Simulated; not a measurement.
# C51H30N2: a spread of methods and bases

How do the results and run time of C51H30N2 respond when the settings are drawn wide?

Program: an electronic-structure code, Gaussian basis. Level of theory: the settings change from run to run. These are calculated values, not measurements.

### Step 1. The molecule

The geometry comes from an earlier relaxation with PBE-D4/def2-SVP; it is a stationary point, not always the lowest conformer.

SMILES `CN(C)c1ccc(C#Cc2ccc(C#Cc3ccc(C#Cc4ccc(C#Cc5ccc(C#Cc6ccc(C#CC#N)cc6)cc5)cc4)cc3)cc2)cc1`, 83 atoms, charge 0, spin multiplicity 1.

Atoms are counted from 1 here; the program's logs count them from 0.

Bond lengths: C1–N2 1.449 Å, C1–H54 1.105 Å, C1–H55 1.114 Å, C1–H56 1.114 Å, N2–C3 1.449 Å, N2–C4 1.380 Å, C3–H57 1.114 Å, C3–H58 1.105 Å, C3–H59 1.114 Å, C4–C5 1.426 Å, C4–C53 1.426 Å, C5–C6 1.392 Å, C5–H60 1.097 Å, C6–C7 1.420 Å, C6–H61 1.100 Å, C7–C8 1.418 Å, C7–C52 1.420 Å, C8–C9 1.235 Å and more. Angles: N2–C1–H54 109.4°, N2–C1–H55 112.2°, N2–C1–H56 112.2°, H54–C1–H55 107.8°, H54–C1–H56 107.7°, H55–C1–H56 107.5°, C1–N2–C3 119.9°, C1–N2–C4 120.0°, C3–N2–C4 120.0°, N2–C3–H57 112.2°, N2–C3–H58 109.4°, N2–C3–H59 112.2°, H57–C3–H58 107.7°, H57–C3–H59 107.5°, H58–C3–H59 107.8°, N2–C4–C5 121.3°, N2–C4–C53 121.4°, C5–C4–C53 117.3° and more.

### Step 2. B3LYP/6-31G

Options: atoms shaken by 0.03 Å, density fitting with def2-universal-jkfit, a grid of angular degree 23, a point charge of 0.50 e beside it, D4 dispersion.

in.yaml

```yaml
crystal:
  periodic: [false, false, false]
  atoms:
    - {symbol: C, position_ang: [19.698070, -0.791817, -0.579630]}
    - {symbol: N, position_ang: [18.932951, 0.403289, -0.641955]}
    - {symbol: C, position_ang: [19.547022, 1.690213, -0.745071]}
    - {symbol: C, position_ang: [17.504120, 0.322240, -0.651928]}
    - {symbol: C, position_ang: [16.758787, 1.517362, -0.624322]}
    - {symbol: C, position_ang: [15.367534, 1.450913, -0.612070]}
    - {symbol: C, position_ang: [14.602156, 0.246426, -0.477532]}
    - {symbol: C, position_ang: [13.219166, 0.137071, -0.441280]}
    - {symbol: C, position_ang: [11.964008, 0.066580, -0.414521]}
    - {symbol: C, position_ang: [10.597628, 0.039423, -0.327359]}
    - {symbol: C, position_ang: [9.875680, -1.188087, -0.337785]}
    - {symbol: C, position_ang: [8.518324, -1.274541, -0.304496]}
    - {symbol: C, position_ang: [7.736167, -0.081361, -0.235281]}
    - {symbol: C, position_ang: [6.299320, -0.086701, -0.189632]}
    - {symbol: C, position_ang: [5.093470, -0.121032, -0.077405]}
    - {symbol: C, position_ang: [3.659740, -0.140404, -0.067336]}
    - {symbol: C, position_ang: [3.030479, -1.354872, -0.177436]}
    - {symbol: C, position_ang: [1.557185, -1.391432, -0.124773]}
    - {symbol: C, position_ang: [0.828031, -0.158777, 0.076042]}
    - {symbol: C, position_ang: [-0.586532, -0.219257, 0.070895]}
    - {symbol: C, position_ang: [-1.771157, -0.224894, 0.149090]}
    - {symbol: C, position_ang: [-3.231032, -0.202284, 0.163268]}
    - {symbol: C, position_ang: [-3.893559, 0.972977, 0.459909]}
    - {symbol: C, position_ang: [-5.342989, 0.967840, 0.505115]}
    - {symbol: C, position_ang: [-6.049892, -0.251228, 0.241369]}
    - {symbol: C, position_ang: [-7.516351, -0.246338, 0.264809]}
    - {symbol: C, position_ang: [-8.732688, -0.228344, 0.331134]}
    - {symbol: C, position_ang: [-10.210317, -0.105678, 0.301335]}
    - {symbol: C, position_ang: [-10.932106, -1.337312, -0.027264]}
    - {symbol: C, position_ang: [-12.281407, -1.300518, 0.001988]}
    - {symbol: C, position_ang: [-12.993487, -0.095615, 0.417139]}
    - {symbol: C, position_ang: [-14.422974, -0.133750, 0.404832]}
    - {symbol: C, position_ang: [-15.690187, -0.088177, 0.458672]}
    - {symbol: C, position_ang: [-17.039454, -0.109793, 0.483968]}
    - {symbol: C, position_ang: [-17.886680, -1.090853, 0.009329]}
    - {symbol: C, position_ang: [-19.231027, -1.082359, -0.058497]}
    - {symbol: C, position_ang: [-19.903645, 0.047096, 0.512583]}
    - {symbol: C, position_ang: [-21.323630, 0.013946, 0.604261]}
    - {symbol: C, position_ang: [-22.518059, 0.065641, 0.559115]}
    - {symbol: C, position_ang: [-23.913562, 0.157653, 0.669873]}
    - {symbol: N, position_ang: [-25.194338, 0.138525, 0.680329]}
    - {symbol: C, position_ang: [-19.134513, 1.126628, 1.133443]}
    - {symbol: C, position_ang: [-17.735545, 1.094336, 1.034561]}
    - {symbol: C, position_ang: [-12.258616, 0.997210, 0.851542]}
    - {symbol: C, position_ang: [-10.829379, 0.949988, 0.874935]}
    - {symbol: C, position_ang: [-5.339620, -1.423236, -0.011797]}
    - {symbol: C, position_ang: [-3.984496, -1.432246, -0.034739]}
    - {symbol: C, position_ang: [1.530353, 1.039803, 0.154873]}
    - {symbol: C, position_ang: [2.927157, 1.032273, 0.035362]}
    - {symbol: C, position_ang: [8.441736, 1.190238, -0.233637]}
    - {symbol: C, position_ang: [9.864336, 1.266109, -0.250649]}
    - {symbol: C, position_ang: [15.416124, -0.973810, -0.471550]}
    - {symbol: C, position_ang: [16.824160, -0.907972, -0.504236]}
    - {symbol: H, position_ang: [20.794915, -0.601896, -0.661232]}
    - {symbol: H, position_ang: [19.532078, -1.380688, 0.365778]}
    - {symbol: H, position_ang: [19.431789, -1.424811, -1.527169]}
    - {symbol: H, position_ang: [19.352107, 2.305487, 0.124600]}
    - {symbol: H, position_ang: [20.685351, 1.520151, -0.823890]}
    - {symbol: H, position_ang: [19.288699, 2.259006, -1.674776]}
    - {symbol: H, position_ang: [17.241989, 2.521700, -0.687961]}
    - {symbol: H, position_ang: [14.740716, 2.385783, -0.677511]}
    - {symbol: H, position_ang: [10.531293, -2.131389, -0.330036]}
    - {symbol: H, position_ang: [8.003118, -2.171586, -0.284853]}
    - {symbol: H, position_ang: [3.531876, -2.336591, -0.285975]}
    - {symbol: H, position_ang: [1.017100, -2.352533, -0.203638]}
    - {symbol: H, position_ang: [-3.471590, 1.973291, 0.653773]}
    - {symbol: H, position_ang: [-5.882000, 1.917405, 0.732421]}
    - {symbol: H, position_ang: [-10.366647, -2.247937, -0.402335]}
    - {symbol: H, position_ang: [-12.901552, -2.181311, -0.361649]}
    - {symbol: H, position_ang: [-17.291466, -1.981160, -0.448836]}
    - {symbol: H, position_ang: [-19.800524, -1.941045, -0.467260]}
    - {symbol: H, position_ang: [-19.682846, 1.956996, 1.587887]}
    - {symbol: H, position_ang: [-17.213874, 1.935213, 1.495749]}
    - {symbol: H, position_ang: [-12.825938, 1.938141, 1.158869]}
    - {symbol: H, position_ang: [-10.247122, 1.844961, 1.140286]}
    - {symbol: H, position_ang: [-5.870747, -2.322926, -0.219615]}
    - {symbol: H, position_ang: [-3.414103, -2.378789, -0.311443]}
    - {symbol: H, position_ang: [0.997162, 1.983551, 0.276489]}
    - {symbol: H, position_ang: [3.412298, 1.997978, 0.206828]}
    - {symbol: H, position_ang: [7.855029, 2.143214, -0.115261]}
    - {symbol: H, position_ang: [10.342201, 2.177825, -0.230426]}
    - {symbol: H, position_ang: [14.907120, -2.005371, -0.370705]}
    - {symbol: H, position_ang: [17.364170, -1.833154, -0.528357]}
basis:
  gaussian: {orbitals: 6-31G, fitting: {mean_field: def2-universal-jkfit}, final_grid: {core_spheres: 8, valence_spheres: 7, degree: 23}, point_charges: [{charge: 0.50, position_ang: [25.259, 0.953, 0.395]}]}
hamiltonian: {xc: {name: B3LYP}, dispersion: d4}
```

Command:

```bash
dft run in.yaml --threads 4 --pin off --events-out ev --progress --plain --max-ram 66560MiB --backend cuda --devices 0, --max-vram 37GiB
```

What it wrote:

```text
Functional definition: B3LYP
  name "B3LYP"
  cite "Stephens, Devlin, Chabalowski & Frisch, J. Phys. Chem. 98, 11623 (1994) doi:10.1021/j100096a001"
  cite "Becke, Phys. Rev. A 38, 3098 (1988) doi:10.1103/PhysRevA.38.3098"
  cite "Lee, Yang & Parr, Phys. Rev. B 37, 785 (1988) doi:10.1103/PhysRevB.37.785"
  cite "Vosko, Wilk & Nusair, Can. J. Phys. 58, 1200 (1980) doi:10.1139/p80-159"
  parameter a0 = 0.2
  parameter ax = 0.72
  parameter ac = 0.81
  exchange = (1 - a0 - ax)*slater_x + ax*b88_x + a0*exact_x
  correlation = (1 - ac)*vwn_rpa_c + ac*lyp_c
4519 factors; integrals over basis functions are off by at most 5.3e-2 eV
mean field evaluation 1: about -56295.0154 eV, gradient 1.1e2 eV
mean field evaluation 2: about -56287.7949 eV, gradient 1.3e2 eV
mean field evaluation 4: about -56328.9864 eV, gradient 1.0e1 eV
mean field evaluation 8: about -56329.2409 eV, gradient 8.5e-1 eV
mean field evaluation 16: about -56329.2243 eV, gradient 2.4e-3 eV
mean field -56329.22432337 eV, -2070.0608125642 hartree, gradient 3.5e-5 eV, S^2 0.000000; 0 other end points of the search recorded, 0 dependent functions left out
reference -56329.22510954 eV, -2070.0608414554 hartree; 175, 175 occupied and 362, 362 virtual orbitals, 4519 factors
Total energy: -56333.99029963 eV, -2070.2359589613 hartree
```

It took 9 s on 1 × H100 (card shared with other runs) with 4 threads of AMD EPYC 7R13, shared host; peak host memory 1.1 GiB.

### Step 3. RPA/6-31G

Set apart from the defaults: density fitting with def2-universal-jkfit, a point charge of 1.00 e beside it, the search for lower states set to off.

in.yaml

```yaml
crystal:
  periodic: [false, false, false]
  atoms:
    - {symbol: C, position_ang: [19.688062, -0.831616, -0.628007]}
    - {symbol: N, position_ang: [18.907591, 0.389107, -0.657358]}
    - {symbol: C, position_ang: [19.575939, 1.672053, -0.744550]}
    - {symbol: C, position_ang: [17.530060, 0.329979, -0.602204]}
    - {symbol: C, position_ang: [16.735311, 1.513556, -0.626909]}
    - {symbol: C, position_ang: [15.346022, 1.448630, -0.569912]}
    - {symbol: C, position_ang: [14.661512, 0.206983, -0.487131]}
    - {symbol: C, position_ang: [13.246126, 0.147699, -0.430430]}
    - {symbol: C, position_ang: [12.012815, 0.098993, -0.381211]}
    - {symbol: C, position_ang: [10.597439, 0.048888, -0.325215]}
    - {symbol: C, position_ang: [9.906475, -1.195894, -0.329229]}
    - {symbol: C, position_ang: [8.516264, -1.243197, -0.276345]}
    - {symbol: C, position_ang: [7.746681, -0.048183, -0.214097]}
    - {symbol: C, position_ang: [6.330142, -0.093318, -0.160003]}
    - {symbol: C, position_ang: [5.096698, -0.125842, -0.113870]}
    - {symbol: C, position_ang: [3.680094, -0.153968, -0.061814]}
    - {symbol: C, position_ang: [2.966127, -1.378943, -0.181402]}
    - {symbol: C, position_ang: [1.575110, -1.402963, -0.133857]}
    - {symbol: C, position_ang: [0.830367, -0.203468, 0.038604]}
    - {symbol: C, position_ang: [-0.587071, -0.224164, 0.086315]}
    - {symbol: C, position_ang: [-1.820843, -0.233620, 0.126491]}
    - {symbol: C, position_ang: [-3.238442, -0.234796, 0.170987]}
    - {symbol: C, position_ang: [-3.957557, 0.960059, 0.449744]}
    - {symbol: C, position_ang: [-5.348777, 0.962556, 0.492269]}
    - {symbol: C, position_ang: [-6.087104, -0.228796, 0.253769]}
    - {symbol: C, position_ang: [-7.505243, -0.222351, 0.291773]}
    - {symbol: C, position_ang: [-8.739117, -0.209499, 0.323329]}
    - {symbol: C, position_ang: [-10.156796, -0.188056, 0.358052]}
    - {symbol: C, position_ang: [-10.915008, -1.318605, -0.055793]}
    - {symbol: C, position_ang: [-12.306557, -1.293248, -0.026820]}
    - {symbol: C, position_ang: [-13.004014, -0.137667, 0.421564]}
    - {symbol: C, position_ang: [-14.421981, -0.110094, 0.450968]}
    - {symbol: C, position_ang: [-15.655635, -0.082586, 0.475593]}
    - {symbol: C, position_ang: [-17.072980, -0.048440, 0.502877]}
    - {symbol: C, position_ang: [-17.837405, -1.118580, -0.039519]}
    - {symbol: C, position_ang: [-19.228744, -1.084789, -0.015413]}
    - {symbol: C, position_ang: [-19.913862, 0.022618, 0.554870]}
    - {symbol: C, position_ang: [-21.330548, 0.058501, 0.580287]}
    - {symbol: C, position_ang: [-22.565891, 0.090429, 0.602343]}
    - {symbol: C, position_ang: [-23.933615, 0.125979, 0.626666]}
    - {symbol: N, position_ang: [-25.114224, 0.156777, 0.647639]}
    - {symbol: C, position_ang: [-19.153866, 1.093443, 1.099710]}
    - {symbol: C, position_ang: [-17.762660, 1.057725, 1.072698]}
    - {symbol: C, position_ang: [-12.246727, 0.991649, 0.838916]}
    - {symbol: C, position_ang: [-10.855449, 0.967787, 0.805454]}
    - {symbol: C, position_ang: [-5.368924, -1.423548, -0.025605]}
    - {symbol: C, position_ang: [-3.977287, -1.426905, -0.063971]}
    - {symbol: C, position_ang: [1.543605, 1.021261, 0.161044]}
    - {symbol: C, position_ang: [2.934147, 1.045620, 0.110436]}
    - {symbol: C, position_ang: [8.436074, 1.196597, -0.208596]}
    - {symbol: C, position_ang: [9.825932, 1.244004, -0.264100]}
    - {symbol: C, position_ang: [15.453878, -0.971364, -0.463804]}
    - {symbol: C, position_ang: [16.843798, -0.917077, -0.518241]}
    - {symbol: H, position_ang: [20.762753, -0.581085, -0.682523]}
    - {symbol: H, position_ang: [19.522034, -1.413869, 0.306777]}
    - {symbol: H, position_ang: [19.451804, -1.501842, -1.485467]}
    - {symbol: H, position_ang: [19.352339, 2.322485, 0.131361]}
    - {symbol: H, position_ang: [20.669030, 1.514551, -0.776775]}
    - {symbol: H, position_ang: [19.286710, 2.234838, -1.661073]}
    - {symbol: H, position_ang: [17.211817, 2.499933, -0.691552]}
    - {symbol: H, position_ang: [14.759348, 2.378758, -0.590395]}
    - {symbol: H, position_ang: [10.489222, -2.127497, -0.376077]}
    - {symbol: H, position_ang: [7.996153, -2.212420, -0.281077]}
    - {symbol: H, position_ang: [3.530907, -2.313026, -0.314708]}
    - {symbol: H, position_ang: [1.035158, -2.356271, -0.229269]}
    - {symbol: H, position_ang: [-3.397087, 1.887951, 0.633046]}
    - {symbol: H, position_ang: [-5.893573, 1.892582, 0.709319]}
    - {symbol: H, position_ang: [-10.385573, -2.217420, -0.403779]}
    - {symbol: H, position_ang: [-12.882327, -2.172142, -0.351571]}
    - {symbol: H, position_ang: [-17.313744, -1.977570, -0.483048]}
    - {symbol: H, position_ang: [-19.810736, -1.915915, -0.439028]}
    - {symbol: H, position_ang: [-19.677663, 1.952271, 1.543522]}
    - {symbol: H, position_ang: [-17.180858, 1.889285, 1.495567]}
    - {symbol: H, position_ang: [-12.776039, 1.890070, 1.188390]}
    - {symbol: H, position_ang: [-10.279385, 1.847121, 1.128203]}
    - {symbol: H, position_ang: [-5.929172, -2.351289, -0.210710]}
    - {symbol: H, position_ang: [-3.432404, -2.357115, -0.279629]}
    - {symbol: H, position_ang: [0.978858, 1.955289, 0.295279]}
    - {symbol: H, position_ang: [3.474304, 1.998837, 0.204562]}
    - {symbol: H, position_ang: [7.853199, 2.128192, -0.160880]}
    - {symbol: H, position_ang: [10.346051, 2.213069, -0.260261]}
    - {symbol: H, position_ang: [14.952442, -1.948193, -0.399731]}
    - {symbol: H, position_ang: [17.406511, -1.858892, -0.495449]}
basis:
  gaussian: {orbitals: 6-31G, fitting: {mean_field: def2-universal-jkfit}, point_charges: [{charge: 1.00, position_ang: [25.189, -0.851, -0.973]}]}
hamiltonian: {xc: {name: HF}}
correlation: {method: rpa}
scf: {lower_state_search: off}
```

The command is unchanged.

What it wrote:

```text
Functional definition: HF
  name "HF"
  cite "Fock, Z. Phys. 61, 126 (1930) doi:10.1007/BF01340294"
  parent pbe
  exchange = exact_x
  correlation = 0
these checks for a lower state are left out or cut short: stability, starts, cluster_reference, orbital_swaps, neighbouring_geometries, increment
4519 factors; integrals over basis functions are off by at most 4.3e-2 eV
mean field evaluation 1: about -55942.7289 eV, gradient 7.3e1 eV
mean field evaluation 2: about -55959.1232 eV, gradient 3.5e1 eV
mean field evaluation 4: about -55962.3643 eV, gradient 2.9e0 eV
mean field evaluation 8: about -55962.3973 eV, gradient 2.2e-4 eV
mean field -55962.39727956 eV, -2056.5801673486 hartree, gradient 1.6e-6 eV, S^2 0.000000; 0 other end points of the search recorded, 0 dependent functions left out
53 core orbitals not correlated: weight in the atoms' cores, before any rotation towards them, 1.000 or more for the frozen orbitals, at most 0.000 for the correlated occupied ones
reference -55962.39727956 eV, -2056.5801673486 hartree; 122, 122 occupied and 362, 362 virtual orbitals, 4519 factors
Total energy: -56094.10821493 eV, -2061.4204549464 hartree
Checks for a lower state left out: stability, starts, cluster_reference, orbital_swaps, neighbouring_geometries, increment
```

It took 8 s on 1 × H100 (card shared with other runs) with 4 threads of AMD EPYC 7R13, shared host; peak host memory 2.3 GiB.

[end of part 1 of 2]
